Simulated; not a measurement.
**Molecular dynamics of Rb8Mg4H15, charge -1**

Input:

```yaml
crystal:
  lattice:
    - [8.432464, 0.0, 0.0]
    - [0.0, 6.525798, 0.0]
    - [0.0, 0.0, 11.461672]
  atoms:
    - { symbol: Rb, position: [0.13240878, 0.31135895, 0.58269728] }
    - { symbol: Rb, position: [0.66120705, 0.29529175, 0.92859866] }
    - { symbol: Rb, position: [0.8623844, 0.73083312, 0.41919276] }
    - { symbol: Rb, position: [0.3389493, 0.72793857, 0.07146761] }
    - { symbol: Rb, position: [0.47678965, 0.26296769, 0.27342867] }
    - { symbol: Rb, position: [0.98043979, 0.26522847, 0.19288327] }
    - { symbol: Rb, position: [0.48986167, 0.75098566, 0.67969912] }
    - { symbol: Rb, position: [0.01506629, 0.79394402, 0.82818619] }
    - { symbol: Mg, position: [0.22238213, 0.25509271, 0.89287171] }
    - { symbol: Mg, position: [0.6514824, 0.21635117, 0.57144921] }
    - { symbol: Mg, position: [0.7521786, 0.82537146, 0.08304227] }
    - { symbol: Mg, position: [0.28570527, 0.74047581, 0.40790751] }
    - { symbol: H, position: [0.29537134, 0.52275114, 0.86030341] }
    - { symbol: H, position: [0.75673538, -0.01958841, 0.63476265] }
    - { symbol: H, position: [0.6469669, 0.96667563, 0.19981837] }
    - { symbol: H, position: [0.19659741, 0.54229174, 0.3091441] }
    - { symbol: H, position: [0.15800462, 0.97007492, 0.34807464] }
    - { symbol: H, position: [0.31014588, 0.02318486, 0.83881182] }
    - { symbol: H, position: [0.71690946, 0.46206123, 0.66022202] }
    - { symbol: H, position: [0.10365814, 0.40832412, 0.79224202] }
    - { symbol: H, position: [0.46382724, 0.21992395, 0.50014004] }
    - { symbol: H, position: [0.86578165, 1.07237811, 0.02274261] }
    - { symbol: H, position: [0.4997837, 0.72071924, 0.34601792] }
    - { symbol: H, position: [0.85556051, 0.24820593, 0.45635483] }
    - { symbol: H, position: [0.26494151, 0.19941643, 0.03999257] }
    - { symbol: H, position: [0.14775178, 0.75713999, 0.57138304] }
    - { symbol: H, position: [0.67436393, 0.70596043, 0.95780755] }
total_charge: -1
basis:
  ecutwfc: 420.0
kpoints:
  mp_grid: { grid: [1, 2, 1] }
hamiltonian:
  xc: pbesol
scf:
  occupations: { method: fermi_dirac, width: 0.05 }
  lower_state_search: "off"
  max_iter: 100
md:
  timestep: 0.75
  n_steps: 200
  ensemble: nvt_langevin
  temperature: 2400.0
  initial_velocities: maxwell_boltzmann
  seed: 898514
  friction: 0.5
```

Run as:

```bash
$ dft run input.yaml --threads 1 --pin off --max-ram 3072MiB --backend cpu --events-out ev --progress --plain --runs-dir out
```

It goes on from the last frame of an earlier run, with new velocities.

Output, in part (step lines):

```
md step     0: t =     0.00 fs  T =  2311.1 K  F+E_penalty+E_count = -33616.44153363 eV  E_kin = 8.065824 eV  (10 SCF iters)
md step     1: t =     0.75 fs  T =  2549.7 K  F+E_penalty+E_count = -33616.40199178 eV  E_kin = 8.898333 eV  (7 SCF iters)
md step     2: t =     1.50 fs  T =  2079.3 K  F+E_penalty+E_count = -33616.32383549 eV  E_kin = 7.256646 eV  (8 SCF iters)
md step     3: t =     2.25 fs  T =  2846.6 K  F+E_penalty+E_count = -33616.19290487 eV  E_kin = 9.934805 eV  (8 SCF iters)
md step     4: t =     3.00 fs  T =  2739.1 K  F+E_penalty+E_count = -33615.93224885 eV  E_kin = 9.559660 eV  (8 SCF iters)
md step     5: t =     3.75 fs  T =  2276.4 K  F+E_penalty+E_count = -33615.68371397 eV  E_kin = 7.944550 eV  (7 SCF iters)
md step     6: t =     4.50 fs  T =  2540.2 K  F+E_penalty+E_count = -33615.53170533 eV  E_kin = 8.865187 eV  (7 SCF iters)
md step     7: t =     5.25 fs  T =  2837.0 K  F+E_penalty+E_count = -33615.49395992 eV  E_kin = 9.901344 eV  (7 SCF iters)
[... lines left out ...]
```

The steps, from the saved trajectory:

| time (fs) | T (K) | potential energy less start (eV) |
| --- | --- | --- |
| 0.0 | 2311 | 0.000 |
| 4.5 | 2540 | 0.910 |
| 9.0 | 2625 | 1.643 |
| 13.5 | 2171 | 2.344 |
| 18.0 | 2358 | 1.950 |
| 22.5 | 2353 | 2.119 |
| 27.0 | 2045 | 1.878 |
| 31.5 | 2191 | 1.840 |
| 36.0 | 2815 | 2.285 |
| 40.5 | 2679 | 1.669 |
| 45.0 | 1781 | 2.453 |
| 49.5 | 2472 | 2.878 |
| 54.0 | 3032 | 3.912 |
| 58.5 | 2586 | 4.951 |
| 63.0 | 2164 | 5.016 |
| 67.5 | 2305 | 4.966 |
| 72.0 | 2849 | 3.806 |
| 76.5 | 2446 | 4.317 |
| 81.0 | 3091 | 4.573 |
| 85.5 | 1933 | 3.964 |
| 90.0 | 2208 | 3.686 |
| 94.5 | 2165 | 3.362 |
| 99.0 | 1782 | 3.338 |
| 103.5 | 2265 | 3.094 |
| 108.0 | 2430 | 3.860 |
| 112.5 | 2670 | 4.652 |
| 117.0 | 2220 | 4.276 |
| 121.5 | 2108 | 4.202 |
| 126.0 | 2357 | 3.064 |
| 130.5 | 2114 | 2.925 |
| 135.0 | 2159 | 3.081 |
| 139.5 | 2238 | 3.636 |
| 144.0 | 2921 | 2.656 |
| 148.5 | 2733 | 3.691 |

The run went to its last step. A run of 0.15 ps of so small a system gives no equilibrium averages. The friction is so strong that the motion is overdamped, so the time scale means little. Limits of this set-up: coarse k mesh, charged cell in a uniform background, uncorrected.

Mean squared displacements from the first frame to the last, about the centre of mass: Rb 0.04 Å², Mg 0.06 Å², H 1.46 Å².

Last frame:

```xyz
27
Lattice="8.4325 0.0000 0.0000 0.0000 6.5258 0.0000 0.0000 0.0000 11.4617" Properties=species:S:1:pos:R:3
Rb 1.150 2.077 6.774
Rb 5.466 2.113 10.575
Rb 7.359 4.714 4.590
Rb 2.962 4.742 0.994
Rb 3.916 1.609 3.326
Rb 8.220 1.713 2.240
Rb 4.103 4.928 7.834
Rb -0.155 5.454 9.595
Mg 2.141 1.857 10.486
Mg 5.581 1.682 6.682
Mg 6.383 5.380 1.054
Mg 2.430 5.007 4.823
H 2.424 3.705 10.557
H 5.726 -0.352 6.749
H 5.641 7.279 1.036
H 1.351 5.437 3.317
H 2.322 6.606 5.476
H 2.624 1.573 8.992
H 6.406 2.637 7.871
H 0.517 2.216 10.348
H 3.826 1.988 5.748
H 8.035 5.680 0.943
H 4.000 5.117 3.380
H 7.782 2.474 5.370
H 2.143 1.291 0.803
H 0.968 5.929 7.618
H 5.765 4.250 11.072
```

Run time: 23 min on 1 thread of Arm Neoverse V1 (shared host), peak memory 0.78 GiB.
